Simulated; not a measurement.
# Sn2Au: one candidate structure

Where does Sn2Au go from the start given, structure listed in a database for this formula (Pbca, No. 61)?

Program: an electronic-structure code. Level of theory: DFT PBE, scalar-relativistic, plane waves, PAW. These are calculated values, not measurements.

## Step 1: The starting structure

The structure is orthorhombic, space group Pbca (No. 61). Conventional cell: a = 6.956 Å, b = 7.066 Å, c = 12.036 Å, α = 90.00°, β = 90.00°, γ = 90.00°. Sn (site symmetry 1) is surrounded by 3 Au at 2.77 to 2.84 Å and 1 Sn at 2.91 Å. Sn (site symmetry 1) has 3 Au at 2.76 to 2.80 Å and 1 Sn at 2.91 Å as nearest neighbours. Around Au (site symmetry 1) lie 6 Sn at 2.76 to 2.84 Å.

As a file:

```cif
data_structure
_symmetry_space_group_name_H-M 'Pbca'
_symmetry_Int_Tables_number 61
_cell_length_a 6.9561
_cell_length_b 7.0665
_cell_length_c 12.0363
_cell_angle_alpha 90.000
_cell_angle_beta 90.000
_cell_angle_gamma 90.000
_cell_volume 591.64
loop_
_atom_site_label
_atom_site_type_symbol
_atom_site_symmetry_multiplicity
_atom_site_Wyckoff_symbol
_atom_site_fract_x
_atom_site_fract_y
_atom_site_fract_z
_atom_site_occupancy
Sn1 Sn 8 c 0.62888 0.51900 0.32618 1
Sn2 Sn 8 c 0.85571 0.24298 0.08766 1
Au1 Au 8 c 0.51023 0.88297 0.38123 1
```

## Step 2: Quick check of gap, pressure and forces

Contents of input.yaml:

```yaml
crystal:
  lattice:
    - [6.95608227, 0.0, 0.0]
    - [0.0, 7.06648085, 0.0]
    - [0.0, 0.0, 12.03625791]
  atoms:
    - { symbol: Sn, position: [0.62887777, 0.51899849, 0.32617936] }
    - { symbol: Sn, position: [0.12887777, 0.98100151, 0.67382064] }
    - { symbol: Sn, position: [0.37112223, 0.01899849, 0.17382064] }
    - { symbol: Sn, position: [0.87112223, 0.48100151, 0.82617936] }
    - { symbol: Sn, position: [0.37112223, 0.48100151, 0.67382064] }
    - { symbol: Sn, position: [0.87112223, 0.01899849, 0.32617936] }
    - { symbol: Sn, position: [0.62887777, 0.98100151, 0.82617936] }
    - { symbol: Sn, position: [0.12887777, 0.51899849, 0.17382064] }
    - { symbol: Sn, position: [0.85570931, 0.24298098, 0.08765998] }
    - { symbol: Sn, position: [0.35570931, 0.25701902, 0.91234002] }
    - { symbol: Sn, position: [0.14429069, 0.74298098, 0.41234002] }
    - { symbol: Sn, position: [0.64429069, 0.75701902, 0.58765998] }
    - { symbol: Sn, position: [0.14429069, 0.75701902, 0.91234002] }
    - { symbol: Sn, position: [0.64429069, 0.74298098, 0.08765998] }
    - { symbol: Sn, position: [0.85570931, 0.25701902, 0.58765998] }
    - { symbol: Sn, position: [0.35570931, 0.24298098, 0.41234002] }
    - { symbol: Au, position: [0.51023315, 0.88297424, 0.38122503] }
    - { symbol: Au, position: [0.01023315, 0.61702576, 0.61877497] }
    - { symbol: Au, position: [0.48976685, 0.38297424, 0.11877497] }
    - { symbol: Au, position: [0.98976685, 0.11702576, 0.88122503] }
    - { symbol: Au, position: [0.48976685, 0.11702576, 0.61877497] }
    - { symbol: Au, position: [0.98976685, 0.38297424, 0.38122503] }
    - { symbol: Au, position: [0.51023315, 0.61702576, 0.88122503] }
    - { symbol: Au, position: [0.01023315, 0.88297424, 0.11877497] }
basis:
  ecutwfc: 420
kpoints:
  mp_grid: { grid: [4, 4, 2] }
hamiltonian:
  xc: pbe
scf:
  occupations: { method: gaussian, width: 0.1 }
  lower_state_search: "off"
output:
  forces: true
  stress: true
  eigenvalues: true
```

Command:

```sh
$ dft run input.yaml --threads 4 --pin off --max-ram 10240MiB --backend cpu --events-out ev --progress --plain --runs-dir out
```

Log:

```text
Warning: RAYON_NUM_THREADS=4 ignored (pool sized by the plan → 4); use --threads N
Engine: dft, aarch64-unknown-linux-gnu
Pseudopotentials: kind: paw
Pseudopotential: Sn, paw, valence charge 14, recommended cutoff 420 eV (normal), Sn.paw
Pseudopotential: Au, paw, valence charge 19, recommended cutoff 420 eV (normal), Au.paw
Functional definition: PBE
  parameter kappa = 0.804
  parameter beta = 0.06672455060314922
  exchange = pbe_x(kappa = kappa, mu = beta*pi^2/3)
  correlation = pbe_c(beta = beta)
Crystal: 24 atoms, lattice volume = 591.643 Å³
Basis set: ecut = 420 eV, 11569 PW (Γ), exchange–correlation on 96×96×162 points (8 copies of the dense FFT grid, shifted against one another)
Bands: 226, of which v1, the nominal top of the filled ones, is band 188 counted from 1 (187 counted from 0)
Symmetry: 8 space group operations
Space group: Pbca (ITA 61), of the structure as read, at distance tolerance 8.4e-5 Å
k-points: 18 of 32
Non-local potential: Sn, projectors of the file, l = 0: 2, l = 1: 2, l = 2: 2, l = 3: 2
Non-local potential: Au, projectors of the file, l = 0: 3, l = 1: 2, l = 2: 2, l = 3: 1
PAW form: soft (Blöchl's): semilocal exchange-correlation on the pseudo side does not see the compensation charge
PAW one-centre angular grid: Sn, 590 points (default); XC on 64 Gauss nodes
PAW one-centre angular grid: Au, 590 points (default); XC on 64 Gauss nodes
Initial density: superposition of atomic densities (neutral atoms: chi_scale 0, normalization atom), corrected by the library's trained network
Initial wavefunctions: pseudopotential atomic-orbital guess
Functional: x = pbe(κ = 0.804, μ = 0.2195149727645171), c = pbe(β = 0.06672455060314922)
SCF iter   1: F=—  HF=-201585.203185 eV  |F-HF|=—  |Δ(HF+E_count)|=         —  Δρ=1.68e-3  dr2=1.94e-2  ethr=1.77e-3  ⟨swp⟩=5.2  Hψ=14928  notcnv=0  defer=199
preconditioner: auto → Kerker (q_TF=auto, 2.530 Å⁻¹)  [metal: Δε(μ)=0.048 eV  Ē_g=16.755 eV  σ=0.100 eV  W_gap=0.26  n_scr=148 (ndim 8)  ℏωp=27.0 eV  f_vac=0.000  D(μ)=9.35/eV (n_scr^D=46)]
SCF iter   2: F=—  HF=-201585.204539 eV  |F-HF|=—  |Δ(HF+E_count)|=   1.35e-3  Δρ=1.04e-3  dr2=8.57e-3  ethr=5.16e-6  ⟨swp⟩=2.5  Hψ=7410  notcnv=0  defer=204
SCF iter   3: F=—  HF=-201585.203837 eV  |F-HF|=—  |Δ(HF+E_count)|=   7.02e-4  Δρ=2.72e-4  dr2=5.26e-4  ethr=2.28e-6  ⟨swp⟩=2.0  Hψ=4908  notcnv=0  defer=204
SCF iter   4: F=—  HF=-201585.203739 eV  |F-HF|=—  |Δ(HF+E_count)|=   9.81e-5  Δρ=1.09e-4  dr2=8.09e-5  ethr=1.40e-7  ⟨swp⟩=2.3  Hψ=6702  notcnv=0  defer=204
SCF iter   5: F=—  HF=-201585.204498 eV  |F-HF|=—  |Δ(HF+E_count)|=   7.59e-4  Δρ=3.16e-5  dr2=1.05e-5  ethr=2.15e-8  ⟨swp⟩=2.1  Hψ=4897  notcnv=0  defer=204
SCF iter   6: F=—  HF=-201585.204499 eV  |F-HF|=—  |Δ(HF+E_count)|=   1.41e-6  Δρ=1.24e-5  dr2=1.48e-6  ethr=2.80e-9  ⟨swp⟩=2.0  Hψ=4908  notcnv=0  defer=204
SCF iter   7: F=—  HF=-201585.204499 eV  |F-HF|=—  |Δ(HF+E_count)|=   5.79e-8  Δρ=4.45e-6  dr2=2.08e-7  ethr=3.94e-10  ⟨swp⟩=2.0  Hψ=6275  notcnv=0  defer=204
SCF iter   8: F=-201585.204499 eV  HF=-201585.204499 eV  |F-HF|=5.24e-9  |Δ(HF+E_count)|=   3.95e-8  Δρ=1.38e-6  dr2=2.12e-8  ethr=2.66e-11  ⟨swp⟩=11.1  Hψ=18906  notcnv=0
SCF 1 converged in 8 iterations: F = -201585.204499 eV  dr2 = 2.12e-8
SCF converged after 8 iterations
Free energy (F): -201585.204499 eV
Harris-Foulkes:  -201585.204499 eV  (|F-HF|=5.24e-9)
Internal energy: -201585.157551 eV  (E = F + TS)
E sigma→0 (E₀):  -201585.181025 eV
Entropy (-TS):   -0.046948 eV (-1.956 meV/atom)
Fermi energy:    12.589482 eV
--- Per-component energies (eV) ---
  E_band       = -3914.912764
  E_kinetic    = 7822.925041
  E_local      = -33541.594417  (includes V_loc(G=0)·N_el)
  E_nonlocal   = 56.935701
  E_hartree    = 17035.401514
  E_xc         = -7949.440643
  E_vxc        = -3745.540624  (∫ρ·V_xc dr)
  E_paw        = -143833.939479  (= ΣΔE_a)
  E_vpaw       = -8578.457228  (= ΣTr[D̂ρ^β])
  E_aug_tail   = 0.011106  (compensation charges beyond the density's cutoff)
  E_ewald      = -41175.456374
  E_smearing   = -0.046948  (= −TS)
  E_closure    = 0.000000  (closes the sum)
  Σ components = -201585.204499   (vs F -201585.204499, Δ=0.00e0)
--- Forces (eV/Å), atoms counted from 1 ---
  atom   1  Sn     0.09119304     0.07035667     0.03269506
  atom   2  Sn     0.09119304    -0.07035667    -0.03269506
  atom   3  Sn    -0.09119304     0.07035667    -0.03269506
  atom   4  Sn    -0.09119304    -0.07035667     0.03269506
  atom   5  Sn    -0.09119304    -0.07035667    -0.03269506
  atom   6  Sn    -0.09119304     0.07035667     0.03269506
  atom   7  Sn     0.09119304    -0.07035667     0.03269506
  atom   8  Sn     0.09119304     0.07035667    -0.03269506
  atom   9  Sn    -0.09634277     0.03355966     0.01611459
  atom  10  Sn    -0.09634277    -0.03355966    -0.01611459
  atom  11  Sn     0.09634277     0.03355966    -0.01611459
  atom  12  Sn     0.09634277    -0.03355966     0.01611459
  atom  13  Sn     0.09634277    -0.03355966    -0.01611459
  atom  14  Sn     0.09634277     0.03355966     0.01611459
  atom  15  Sn    -0.09634277    -0.03355966     0.01611459
  atom  16  Sn    -0.09634277     0.03355966    -0.01611459
  atom  17  Au     0.02323697    -0.02637594    -0.00791965
  atom  18  Au     0.02323697     0.02637594     0.00791965
  atom  19  Au    -0.02323697    -0.02637594     0.00791965
  atom  20  Au    -0.02323697     0.02637594    -0.00791965
  atom  21  Au    -0.02323697     0.02637594     0.00791965
  atom  22  Au    -0.02323697    -0.02637594    -0.00791965
  atom  23  Au     0.02323697     0.02637594    -0.00791965
  atom  24  Au     0.02323697    -0.02637594     0.00791965
  max |Σ_I F_I| component: 5.90e-17 eV/Å
--- Stress (GPa, compression-positive) ---
        2.634824       0.000000      -0.000000
        0.000000       3.014663       0.000000
       -0.000000       0.000000       1.721837
  P = ⅓ Tr σ = 2.4571 GPa (24.571 kbar)
--- Band table (eV; the first three rows and the last of 18) ---
  k-point 0: bands = ["-93.7917", "-93.7917", "-93.7917", "-93.7917", "-93.7915", "-93.7915", "-93.7915", "-93.7915", "-45.2602", "-45.2602", "-45.2601", "-45.2601", "-45.2595", "-45.2594", "-45.2594", "-45.2594", "-45.2108", "-45.2108", "-45.2107", "-45.2107", "-45.2100", "-45.2100", "-45.2100", "-45.2100", "-45.1647", "-45.1647", "-45.1647", "-45.1647", "-45.1546", "-45.1546", "-45.1546", "-45.1545", "-9.0377", "-9.0296", "-9.0293", "-9.0215", "-9.0196", "-9.0156", "-9.0080", "-9.0058", "-8.9608", "-8.9600", "-8.9560", "-8.9528", "-8.9517", "-8.9511", "-8.9484", "-8.9409", "-8.9396", "-8.9389", "-8.9386", "-8.9378", "-8.9359", "-8.9341", "-8.9257", "-8.9216", "-8.9166", "-8.9153", "-8.9120", "-8.9090", "-8.9081", "-8.9078", "-8.9071", "-8.9071", "-8.9004", "-8.8992", "-8.8974", "-8.8946", "-8.8903", "-8.8899", "-8.8899", "-8.8882", "-8.8837", "-8.8757", "-8.8735", "-8.8724", "-8.8700", "-8.8696", "-8.8672", "-8.8611", "-8.8592", "-8.8583", "-8.8572", "-8.8566", "-8.8533", "-8.8523", "-8.8491", "-8.8484", "-8.8317", "-8.8265", "-8.8217", "-8.8202", "-8.8179", "-8.8169", "-8.8111", "-8.8104", "-8.8063", "-8.8036", "-8.8030", "-8.8009", "-8.8007", "-8.7974", "-8.7955", "-8.7955", "-8.7607", "-8.7465", "-8.7458", "-8.7458", "-8.7394", "-8.7385", "-8.7367", "-8.7353", "1.7775", "2.7090", "2.9546", "3.8571", "4.2829", "4.3706", "4.3712", "4.4020", "5.0532", "5.1133", "5.2308", "5.2964", "5.5571", "5.6192", "6.5548", "6.5681", "6.7047", "6.7621", "6.8198", "6.9238", "6.9333", "6.9372", "6.9490", "6.9573", "7.0039", "7.1001", "7.1445", "7.1475", "7.3229", "7.3810", "7.4435", "7.4656", "7.4819", "7.4863", "7.5015", "7.5350", "7.5362", "7.5385", "7.5417", "7.5816", "7.7272", "7.7317", "7.7468", "7.7552", "7.8167", "7.8646", "7.9164", "8.0085", "8.0515", "8.0639", "8.0837", "8.0920", "8.1395", "8.2252", "8.3264", "8.5198", "8.6198", "9.0151", "9.3860", "9.4238", "9.4504", "9.4671", "9.9645", "10.0944", "10.2531", "10.3365", "10.4910", "10.7287", "10.7440", "10.7670", "10.9888", "11.4568", "11.8489", "11.9138", "12.0369", "12.0684", "12.3437", "12.6241", "12.7179", "12.9033", "13.5540", "14.0957", "14.1458", "14.4368", "14.6950", "15.3160", "15.3701", "15.4027", "15.4295", "15.4424", "15.6717", "15.9117", "15.9602", "16.0562", "16.6561", "16.7805", "16.7982", "16.9853", "17.1416", "17.1622", "17.1733", "17.5387", "17.7468", "17.8351", "17.9990", "18.0890", "18.4069", "18.6058", "18.6277", "18.7257", "18.8928", "18.9189", "18.9811", "19.0655"]
[... 3 lines left out ...]
```

Wall time 37 s (4 threads of Arm Neoverse V2, shared host); peak memory 3.4 GiB.

The probe gives pressure 2.5 GPa, largest force 0.12 eV/Å, gap on this mesh none (metal). The gap decides the next run's mesh: 6×6×4 points.

[end of part 1 of 2]
